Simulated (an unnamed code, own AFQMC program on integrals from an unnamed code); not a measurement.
# InO2 (quartet): quantum Monte Carlo beside coupled cluster, def2-SVP

Aim: compute InO2 (quartet) with auxiliary-field quantum Monte Carlo on the same integrals as coupled cluster, and set the energies side by side.

Computed with the unnamed code, Gaussian basis, and an in-house AFQMC program on its integrals; all values are calculated. Level: def2-SVP, frozen cores.

The runs, in order: PBE (unrestricted); CCSD(T) on UHF; CCSDT(Q) on UHF; r2SCAN (unrestricted); PBE0 (unrestricted); CCSD(T) on UHF; B3LYP (unrestricted); wB97M-V (unrestricted); CCSD(T) on UHF; B2PLYP (unrestricted); PBE (unrestricted); r2SCAN (unrestricted); PBE0 (unrestricted); B3LYP (unrestricted); wB97M-V (unrestricted); B2PLYP (unrestricted); Phaseless AFQMC, CISD trial on UHF; Phaseless AFQMC, single-determinant trial on UHF.

### Step 1. What is computed

The geometry is a PBE0/def2-TZVP stationary point (not a proven minimum) of the parent state, kept for this charge and spin. No spin-orbit coupling is included. Elements past krypton take def2 core potentials.

3 atoms, charge 0, spin multiplicity 4.

Atoms are counted from 1 here; the program's logs count them from 0.

Bond lengths: In1–O2 1.862 Å, In1–O3 1.862 Å. Angles: O2–In1–O3 180.0°.

### Step 2. PBE (unrestricted)

in.yaml

```yaml
crystal:
  periodic: [false, false, false]
  atoms:
    - {symbol: In, position_ang: [0.000000, 0.000000, 0.000000]}
    - {symbol: O, position_ang: [0.000000, 0.000000, -1.862345]}
    - {symbol: O, position_ang: [0.000000, 0.000000, 1.862345]}
basis:
  gaussian: {orbitals: def2-SVP}
magnetization: {spin_polarized: true, initial_magnetization: 3}
hamiltonian: {xc: {name: PBE}}
output: {orbitals: {seedname: orbitals}}
```

The run is started by

```sh
dft run in.yaml --threads 1 --pin off --events-out ev --progress --plain --max-ram 5120MiB --backend cpu
```

The program printed:

```text
Functional definition: PBE
  name "PBE"
  cite "Perdew, Burke & Ernzerhof, Phys. Rev. Lett. 77, 3865 (1996) doi:10.1103/PhysRevLett.77.3865"
  parent pbe
  parameter kappa = 0.804
  parameter beta = 0.06672455060314922
  exchange = pbe_x(kappa = kappa, mu = beta*pi^2/3)
  correlation = pbe_c(beta = beta)
602 factors; their error is unknown
mean field evaluation 1: about -9248.5630 eV, gradient 3.6e1 eV
mean field evaluation 2: about -9202.8097 eV, gradient 1.0e2 eV
mean field evaluation 4: about -9254.0494 eV, gradient 1.6e0 eV
mean field evaluation 8: about -9254.0608 eV, gradient 1.1e-1 eV
mean field evaluation 16: about -9254.0492 eV, gradient 6.5e-5 eV
mean field evaluation 32: about -9252.0558 eV, gradient 6.4e0 eV
mean field evaluation 64: about -9253.3493 eV, gradient 3.9e-1 eV
mean field evaluation 96: about -9251.4987 eV, gradient 5.2e0 eV
mean field -9254.04922334 eV, -340.0800363380 hartree, gradient 3.0e-6 eV, S^2 3.775034; 12 other end points of the search recorded, 0 dependent functions left out
reference -9254.04926172 eV, -340.0800377484 hartree; 20, 17 occupied and 34, 37 virtual orbitals, 602 factors
Total energy: -9254.04926172 eV, -340.0800377484 hartree
```

Wall time 6.5 s (1 thread of AMD EPYC 7R13 (Zen 3), shared host); peak memory 1.6 GiB.

From the report: ⟨S²⟩ of the determinant 3.775 (pure quartet: 3.75).

### Step 3. CCSD(T) on UHF

Changes to in.yaml since step 2:

```diff
@@ -9,3 +9,2 @@
 magnetization: {spin_polarized: true, initial_magnetization: 3}
-hamiltonian: {xc: {name: PBE}}
-output: {orbitals: {seedname: orbitals}}
+correlation: {method: ccsd_t, electrons: outside_noble_gas, hamiltonian_folder: ham}
```

The run is started by

```sh
dft run in.yaml --threads 1 --pin off --events-out ev --progress --plain --max-ram 15360MiB --backend cuda --devices 0, --max-vram 18GiB
```

The program printed (excerpt; [...] marks lines left out):

```text
Functional definition: HF
  name "HF"
  cite "Fock, Z. Phys. 61, 126 (1930) doi:10.1007/BF01340294"
  parent pbe
[...]
591 factors; integrals over basis functions are off by at most 2.4e-4 eV
[...]
mean field -9214.61132657 eV, -338.6307203636 hartree, gradient 2.2e-6 eV, S^2 3.778476; 23 other end points of the search recorded, 0 dependent functions left out
determinant -9214.61132657 eV, -338.6307203636 hartree, with singles and doubles -9224.04356779 eV, -338.9773488349 hartree
determinant -9214.57003995 eV, -338.6292031084 hartree, with singles and doubles -9223.97101462 eV, -338.9746825553 hartree
determinant -9213.18308597 eV, -338.5782334897 hartree, with singles and doubles -9222.63400417 eV, -338.9255483274 hartree
determinant -9212.74548887 eV, -338.5621520927 hartree, with singles and doubles -9222.11954420 eV, -338.9066422722 hartree
[...]
determinant -9211.27035159 eV, -338.5079417977 hartree, with singles and doubles -9222.11391441 eV, -338.9064353812 hartree
determinant -9211.06026465 eV, -338.5002212450 hartree, with singles and doubles -9223.06282302 eV, -338.9413071294 hartree
determinant -9214.61132657 eV, -338.6307203636 hartree, with singles and doubles -9224.04885330 eV, -338.9775430739 hartree
determinant -9214.57003995 eV, -338.6292031084 hartree, with singles and doubles -9223.97410130 eV, -338.9747959885 hartree
11 core orbitals not correlated, not the lowest: weight in the atoms' cores, before any rotation towards them, 0.531 or more for the frozen orbitals, at most 0.448 for the correlated occupied ones
reference -9214.61132657 eV, -338.6307203636 hartree; 9, 6 occupied and 34, 37 virtual orbitals, 591 factors
second order -8.71242639 eV of doubles, -0.00000000 eV of singles
cycle   1  -9.43752078 eV  change    5.9e-6 eV  update   4.0e-6
perturbative correction -0.22878726 eV, -0.0084077767 hartree
Total energy: -9224.27763461 eV, -338.9859506321 hartree
```

Run time: 11 s. Hardware: 1 × NVIDIA H100 80GB HBM3 with 1 thread of AMD EPYC 7R13 (Zen 3), shared host; peak host memory 1.6 GiB.

From the report: ⟨S²⟩ of the determinant 3.778 (pure quartet: 3.75); correlation -9.6663 eV; T1 0.025; largest double amplitude 0.05.

This run also writes the integrals to the folder ham.

### Step 4. CCSDT(Q) on UHF

Changes to in.yaml since step 3:

```diff
@@ -9,2 +9,2 @@
 magnetization: {spin_polarized: true, initial_magnetization: 3}
-correlation: {method: ccsd_t, electrons: outside_noble_gas, hamiltonian_folder: ham}
+correlation: {method: ccsdt_q, electrons: outside_noble_gas}
```

Launched as before.

The program printed (excerpt; [...] marks lines left out):

```text
Functional definition: HF
  name "HF"
  cite "Fock, Z. Phys. 61, 126 (1930) doi:10.1007/BF01340294"
  parent pbe
[...]
1050 factors; integrals over basis functions are off by at most 2.0e-7 eV
[...]
mean field -9214.61178941 eV, -338.6307373726 hartree, gradient 2.4e-6 eV, S^2 3.778476; 24 other end points of the search recorded, 0 dependent functions left out
determinant -9214.61178941 eV, -338.6307373726 hartree, with singles and doubles -9224.04405688 eV, -338.9773668089 hartree
determinant -9214.57050186 eV, -338.6292200832 hartree, with singles and doubles -9223.97150269 eV, -338.9747004916 hartree
determinant -9213.18356371 eV, -338.5782510461 hartree, with singles and doubles -9222.63450988 eV, -338.9255669120 hartree
determinant -9212.74597571 eV, -338.5621699840 hartree, with singles and doubles -9222.12005703 eV, -338.9066611183 hartree
[...]
determinant -9211.06073261 eV, -338.5002384423 hartree, with singles and doubles -9223.06505368 eV, -338.9413891046 hartree
determinant -9214.61178941 eV, -338.6307373726 hartree, with singles and doubles -9224.04934255 eV, -338.9775610535 hartree
determinant -9214.57050186 eV, -338.6292200832 hartree, with singles and doubles -9223.97458921 eV, -338.9748139187 hartree
11 core orbitals not correlated, not the lowest: weight in the atoms' cores, before any rotation towards them, 0.531 or more for the frozen orbitals, at most 0.448 for the correlated occupied ones
reference -9214.61178941 eV, -338.6307373726 hartree; 9, 6 occupied and 34, 37 virtual orbitals, 1050 factors
second order -8.71246858 eV of doubles, -0.00000000 eV of singles
cycle   1  -9.07490874 eV  change   -3.6e-1 eV  update   1.1e-1
[...]
cycle  43  -9.72500459 eV  change    2.3e-7 eV  update   7.7e-7
perturbative correction -0.04943058 eV, -0.0018165401 hartree
Total energy: -9224.38622457 eV, -338.9899412395 hartree
```

Wall time 14 s (1 × NVIDIA H100 80GB HBM3 with 1 thread of AMD EPYC 7R13 (Zen 3), shared host); peak host memory 1.6 GiB.

From the report: ⟨S²⟩ of the determinant 3.778 (pure quartet: 3.75); correlation -9.7744 eV; T1 0.033; largest double amplitude 0.13.

### Step 5. r2SCAN (unrestricted)

Changes to in.yaml since step 4:

```diff
@@ -9,2 +9,2 @@
 magnetization: {spin_polarized: true, initial_magnetization: 3}
-correlation: {method: ccsdt_q, electrons: outside_noble_gas}
+hamiltonian: {xc: {name: r2SCAN}}
```

The run is started by

```sh
dft run in.yaml --threads 1 --pin off --events-out ev --progress --plain --max-ram 5120MiB --backend cpu
```

The program printed (excerpt; [...] marks lines left out):

```text
Functional definition: r2SCAN
  name "r2SCAN"
  cite "Furness, Kaplan, Ning, Perdew & Sun, J. Phys. Chem. Lett. 11, 8208 (2020) doi:10.1021/acs.jpclett.0c02405"
  cite "Furness, Kaplan, Ning, Perdew & Sun, J. Phys. Chem. Lett. 11, 9248 (2020) doi:10.1021/acs.jpclett.0c03077"
  parent r2scan
[...]
602 factors; their error is unknown
[...]
mean field -9258.00740539 eV, -340.2254968453 hartree, gradient 2.2e-5 eV, S^2 3.765478; 15 other end points of the search recorded, 0 dependent functions left out
reference -9258.00742306 eV, -340.2254974945 hartree; 20, 17 occupied and 34, 37 virtual orbitals, 602 factors
Total energy: -9258.00742306 eV, -340.2254974945 hartree
```

Wall time 26 s (1 thread of AMD EPYC 7R13 (Zen 3), shared host); peak memory 1.6 GiB.

From the report: ⟨S²⟩ of the determinant 3.765 (pure quartet: 3.75).

### Step 6. PBE0 (unrestricted)

Changes to in.yaml since step 5:

```diff
@@ -9,2 +9,3 @@
 magnetization: {spin_polarized: true, initial_magnetization: 3}
-hamiltonian: {xc: {name: r2SCAN}}
+hamiltonian: {xc: {name: PBE0}}
+output: {orbitals: {seedname: orbitals}}
```

The command is unchanged.

The program printed (excerpt; [...] marks lines left out):

```text
Functional definition: PBE0
  name "PBE0"
  cite "Adamo & Barone, J. Chem. Phys. 110, 6158 (1999) doi:10.1063/1.478522"
  cite "Perdew, Burke & Ernzerhof, Phys. Rev. Lett. 77, 3865 (1996) doi:10.1103/PhysRevLett.77.3865"
  parent pbe
[...]
591 factors; integrals over basis functions are off by at most 2.4e-4 eV
[...]
mean field -9253.62023817 eV, -340.0642714237 hartree, gradient 6.4e-6 eV, S^2 3.761504; 5 other end points of the search recorded, 0 dependent functions left out
reference -9253.62026792 eV, -340.0642725170 hartree; 20, 17 occupied and 34, 37 virtual orbitals, 591 factors
Total energy: -9253.62026792 eV, -340.0642725170 hartree
```

Wall time 3.9 s (1 thread of AMD EPYC 7R13 (Zen 3), shared host); peak memory 1.6 GiB.

From the report: ⟨S²⟩ of the determinant 3.762 (pure quartet: 3.75).

### Step 7. CCSD(T) on UHF

Changes to in.yaml since step 6:

```diff
@@ -7,5 +7,4 @@
 basis:
-  gaussian: {orbitals: def2-SVP}
+  gaussian: {orbitals: def2-TZVPP}
 magnetization: {spin_polarized: true, initial_magnetization: 3}
-hamiltonian: {xc: {name: PBE0}}
-output: {orbitals: {seedname: orbitals}}
+correlation: {method: ccsd_t, electrons: outside_noble_gas}
```

The run is started by

```sh
dft run in.yaml --threads 1 --pin off --events-out ev --progress --plain --max-ram 15360MiB --backend cuda --devices 0, --max-vram 18GiB
```

The program printed (excerpt; [...] marks lines left out):

```text
Functional definition: HF
  name "HF"
  cite "Fock, Z. Phys. 61, 126 (1930) doi:10.1007/BF01340294"
  parent pbe
[...]
895 factors; integrals over basis functions are off by at most 1.2e-3 eV
[...]
mean field -9220.43976298 eV, -338.8449114509 hartree, gradient 2.0e-6 eV, S^2 3.781931; 22 other end points of the search recorded, 0 dependent functions left out
determinant -9220.43976298 eV, -338.8449114509 hartree, with singles and doubles -9232.58524051 eV, -339.2912495177 hartree
determinant -9220.39881102 eV, -338.8434064943 hartree, with singles and doubles -9232.52495144 eV, -339.2890339352 hartree
determinant -9219.07320133 eV, -338.7946912364 hartree, with singles and doubles -9231.15340651 eV, -339.2386305887 hartree
determinant -9218.66271087 eV, -338.7796059906 hartree, with singles and doubles -9230.70255669 eV, -339.2220621634 hartree
[...]
determinant -9217.01956338 eV, -338.7192214339 hartree, with singles and doubles -9230.37641903 eV, -339.2100768256 hartree
determinant -9216.85732579 eV, -338.7132593126 hartree, with singles and doubles -9231.40127218 eV, -339.2477394841 hartree
determinant -9220.43976298 eV, -338.8449114509 hartree, with singles and doubles -9232.57491790 eV, -339.2908701689 hartree
determinant -9220.39881102 eV, -338.8434064943 hartree, with singles and doubles -9232.51279902 eV, -339.2885873421 hartree
11 core orbitals not correlated, not the lowest: weight in the atoms' cores, before any rotation towards them, 0.595 or more for the frozen orbitals, at most 0.383 for the correlated occupied ones
reference -9220.43976298 eV, -338.8449114509 hartree; 9, 6 occupied and 92, 95 virtual orbitals, 895 factors
second order -11.47957227 eV of doubles, -0.00000000 eV of singles
cycle   1  -12.13515433 eV  change    6.0e-7 eV  update   4.5e-6
perturbative correction -0.43232520 eV, -0.0158876582 hartree
Total energy: -9233.00724251 eV, -339.3067578052 hartree
```

Wall time 13 s (1 × NVIDIA H100 80GB HBM3 with 1 thread of AMD EPYC 7R13 (Zen 3), shared host); peak host memory 1.6 GiB.

From the report: ⟨S²⟩ of the determinant 3.782 (pure quartet: 3.75); correlation -12.5675 eV; T1 0.021; largest double amplitude 0.04.

### Step 8. B3LYP (unrestricted)

Changes to in.yaml since step 7:

```diff
@@ -7,4 +7,4 @@
 basis:
-  gaussian: {orbitals: def2-TZVPP}
+  gaussian: {orbitals: def2-SVP}
 magnetization: {spin_polarized: true, initial_magnetization: 3}
-correlation: {method: ccsd_t, electrons: outside_noble_gas}
+hamiltonian: {xc: {name: B3LYP}}
```

The run is started by

```sh
dft run in.yaml --threads 1 --pin off --events-out ev --progress --plain --max-ram 5120MiB --backend cpu
```

The program printed (excerpt; [...] marks lines left out):

```text
Functional definition: B3LYP
  name "B3LYP"
  cite "Stephens, Devlin, Chabalowski & Frisch, J. Phys. Chem. 98, 11623 (1994) doi:10.1021/j100096a001"
  cite "Becke, Phys. Rev. A 38, 3098 (1988) doi:10.1103/PhysRevA.38.3098"
  cite "Lee, Yang & Parr, Phys. Rev. B 37, 785 (1988) doi:10.1103/PhysRevB.37.785"
  cite "Vosko, Wilk & Nusair, Can. J. Phys. 58, 1200 (1980) doi:10.1139/p80-159"
[...]
591 factors; integrals over basis functions are off by at most 2.4e-4 eV
[...]
mean field -9259.74832368 eV, -340.2894744126 hartree, gradient 3.7e-6 eV, S^2 3.763880; 7 other end points of the search recorded, 0 dependent functions left out
reference -9259.74853297 eV, -340.2894821036 hartree; 20, 17 occupied and 34, 37 virtual orbitals, 591 factors
Total energy: -9259.74853297 eV, -340.2894821036 hartree
```

Wall time 5.5 s (1 thread of AMD EPYC 7R13 (Zen 3), shared host); peak memory 1.6 GiB.

From the report: ⟨S²⟩ of the determinant 3.764 (pure quartet: 3.75).

### Step 9. wB97M-V (unrestricted)

Changes to in.yaml since step 8:

```diff
@@ -9,2 +9,3 @@
 magnetization: {spin_polarized: true, initial_magnetization: 3}
-hamiltonian: {xc: {name: B3LYP}}
+hamiltonian: {xc: {name: wB97M-V}}
+output: {orbitals: {seedname: orbitals}}
```

Launched as before.

The program printed (excerpt; [...] marks lines left out):

```text
Functional definition: wB97M-V
  name "wB97M-V"
  cite "Mardirossian & Head-Gordon, J. Chem. Phys. 144, 214110 (2016) doi:10.1063/1.4952647"
  cite "Becke, J. Chem. Phys. 107, 8554 (1997) doi:10.1063/1.475007"
  cite "Vydrov & Van Voorhis, J. Chem. Phys. 133, 244103 (2010) doi:10.1063/1.3521275"
  # Of w^i u^j: cxij and so on, Table III.
[...]
  gx(w, u) = 1 - cx + cx01*u + cx10*w
  gss(w, u) = css00 + css04*u^4 + css10*w + css20*w^2 + css43*w^4*u^3
  gos(w, u) = cos00 + cos10*w + (cos20 + cos21*u)*w^2 + (cos60 + cos61*u)*w^6
[...]
      + integral(e_c_pw_mod_opposite_spin*gos(b97_w_opposite, b97_u_opposite)) + vv10(b, c)
591 factors; integrals over basis functions are off by at most 2.4e-4 eV
129 factors; integrals over basis functions are off by at most 5.1e-6 eV
[...]
mean field -9255.23653156 eV, -340.1236691101 hartree, gradient 2.4e-6 eV, S^2 3.766544; 4 other end points of the search recorded, 0 dependent functions left out
reference -9255.23657724 eV, -340.1236707890 hartree; 20, 17 occupied and 34, 37 virtual orbitals, 591 factors
Total energy: -9255.23657724 eV, -340.1236707890 hartree
```

It took 14 s on 1 thread of AMD EPYC 7R13 (Zen 3), shared host; peak memory 1.6 GiB.

From the report: ⟨S²⟩ of the determinant 3.767 (pure quartet: 3.75).

### Step 10. CCSD(T) on UHF

Changes to in.yaml since step 9:

```diff
@@ -7,5 +7,4 @@
 basis:
-  gaussian: {orbitals: def2-SVP}
+  gaussian: {orbitals: "def2-QZVPP.json"}
 magnetization: {spin_polarized: true, initial_magnetization: 3}
-hamiltonian: {xc: {name: wB97M-V}}
-output: {orbitals: {seedname: orbitals}}
+correlation: {method: ccsd_t, electrons: outside_noble_gas}
```

The run is started by

```sh
dft run in.yaml --threads 1 --pin off --events-out ev --progress --plain --max-ram 15360MiB --backend cuda --devices 0, --max-vram 18GiB
```

The program printed (excerpt; [...] marks lines left out):

```text
Functional definition: HF
  name "HF"
  cite "Fock, Z. Phys. 61, 126 (1930) doi:10.1007/BF01340294"
  parent pbe
[...]
1268 factors; integrals over basis functions are off by at most 8.7e-4 eV
[...]
mean field -9220.69142730 eV, -338.8541599440 hartree, gradient 3.8e-6 eV, S^2 3.782570; 22 other end points of the search recorded, 0 dependent functions left out
determinant -9220.69142730 eV, -338.8541599440 hartree, with singles and doubles -9233.91051212 eV, -339.3399523510 hartree
determinant -9220.65168090 eV, -338.8526992910 hartree, with singles and doubles -9233.85334038 eV, -339.3378513282 hartree
determinant -9219.31430737 eV, -338.8035517203 hartree, with singles and doubles -9232.44574510 eV, -339.2861231560 hartree
determinant -9218.91538615 eV, -338.7888916359 hartree, with singles and doubles -9232.01384688 eV, -339.2702511891 hartree
[...]
determinant -9217.26130957 eV, -338.7281054427 hartree, with singles and doubles -9231.64638689 eV, -339.2567472837 hartree
determinant -9217.08121101 eV, -338.7214869427 hartree, with singles and doubles -9232.65558857 eV, -339.2938347612 hartree
determinant -9220.69142730 eV, -338.8541599440 hartree, with singles and doubles -9233.75848929 eV, -339.3343656150 hartree
determinant -9220.65168090 eV, -338.8526992910 hartree, with singles and doubles -9233.70066255 eV, -339.3322405215 hartree
11 core orbitals not correlated, not the lowest: weight in the atoms' cores, before any rotation towards them, 0.594 or more for the frozen orbitals, at most 0.382 for the correlated occupied ones
reference -9220.69142730 eV, -338.8541599440 hartree; 9, 6 occupied and 176, 179 virtual orbitals, 1268 factors
second order -12.53822927 eV of doubles, -0.00000000 eV of singles
cycle   1  -13.06706366 eV  change   -1.7e-6 eV  update   2.7e-6
perturbative correction -0.50792943 eV, -0.0186660623 hartree
Total energy: -9234.26642039 eV, -339.3530317387 hartree
```

Wall time 23 s (1 × NVIDIA H100 80GB HBM3 with 1 thread of AMD EPYC 7R13 (Zen 3), shared host); peak host memory 1.6 GiB.

From the report: ⟨S²⟩ of the determinant 3.783 (pure quartet: 3.75); correlation -13.5750 eV; T1 0.020; largest double amplitude 0.03.

### Step 11. B2PLYP (unrestricted)

Changes to in.yaml since step 10:

```diff
@@ -7,4 +7,5 @@
 basis:
-  gaussian: {orbitals: "def2-QZVPP.json"}
+  gaussian: {orbitals: def2-SVP}
 magnetization: {spin_polarized: true, initial_magnetization: 3}
-correlation: {method: ccsd_t, electrons: outside_noble_gas}
+hamiltonian: {xc: {name: B2PLYP}}
+correlation: {electrons: outside_noble_gas}
```

The run is started by

```sh
dft run in.yaml --threads 1 --pin off --events-out ev --progress --plain --max-ram 5120MiB --backend cpu
```

The program printed (excerpt; [...] marks lines left out):

```text
Functional definition: B2PLYP
  name "B2PLYP"
  cite "Grimme, J. Chem. Phys. 124, 034108 (2006) doi:10.1063/1.2148954"
  cite "Becke, Phys. Rev. A 38, 3098 (1988) doi:10.1103/PhysRevA.38.3098"
  cite "Lee, Yang & Parr, Phys. Rev. B 37, 785 (1988) doi:10.1103/PhysRevB.37.785"
[...]
591 factors; integrals over basis functions are off by at most 2.4e-4 eV
[...]
mean field -9243.75690452 eV, -339.7018005977 hartree, gradient 2.0e-6 eV, S^2 3.767479; 8 other end points of the search recorded, 0 dependent functions left out
11 core orbitals not correlated, not the lowest: weight in the atoms' cores, before any rotation towards them, 0.565 or more for the frozen orbitals, at most 0.412 for the correlated occupied ones
reference -9243.75703750 eV, -339.7018054847 hartree; 9, 6 occupied and 34, 37 virtual orbitals, 591 factors
second order -10.88730587 eV of doubles, -0.00000000 eV of singles
Total energy: -9246.69661009 eV, -339.8098327847 hartree
```

Wall time 6 s (1 thread of AMD EPYC 7R13 (Zen 3), shared host); peak memory 1.6 GiB.

From the report: ⟨S²⟩ of the determinant 3.767 (pure quartet: 3.75).

### Step 12. PBE (unrestricted)

Changes to in.yaml since step 11:

```diff
@@ -7,5 +7,5 @@
 basis:
-  gaussian: {orbitals: def2-SVP}
+  gaussian: {orbitals: def2-TZVP}
 magnetization: {spin_polarized: true, initial_magnetization: 3}
-hamiltonian: {xc: {name: B2PLYP}}
-correlation: {electrons: outside_noble_gas}
+hamiltonian: {xc: {name: PBE}}
+output: {orbitals: {seedname: orbitals}}
```

Launched as before.

The program printed (excerpt; [...] marks lines left out):

```text
Functional definition: PBE
  name "PBE"
  cite "Perdew, Burke & Ernzerhof, Phys. Rev. Lett. 77, 3865 (1996) doi:10.1103/PhysRevLett.77.3865"
  parent pbe
[...]
690 factors; their error is unknown
[...]
mean field -9259.68611414 eV, -340.2871882541 hartree, gradient 6.2e-6 eV, S^2 3.770532; 20 other end points of the search recorded, 0 dependent functions left out
reference -9259.68616613 eV, -340.2871901647 hartree; 20, 17 occupied and 92, 95 virtual orbitals, 690 factors
Total energy: -9259.68616613 eV, -340.2871901647 hartree
```

Run time: 20 s. Hardware: 1 thread of AMD EPYC 7R13 (Zen 3), shared host; peak memory 1.6 GiB.

From the report: ⟨S²⟩ of the determinant 3.771 (pure quartet: 3.75).

(Part 1 of 2 ends here.)
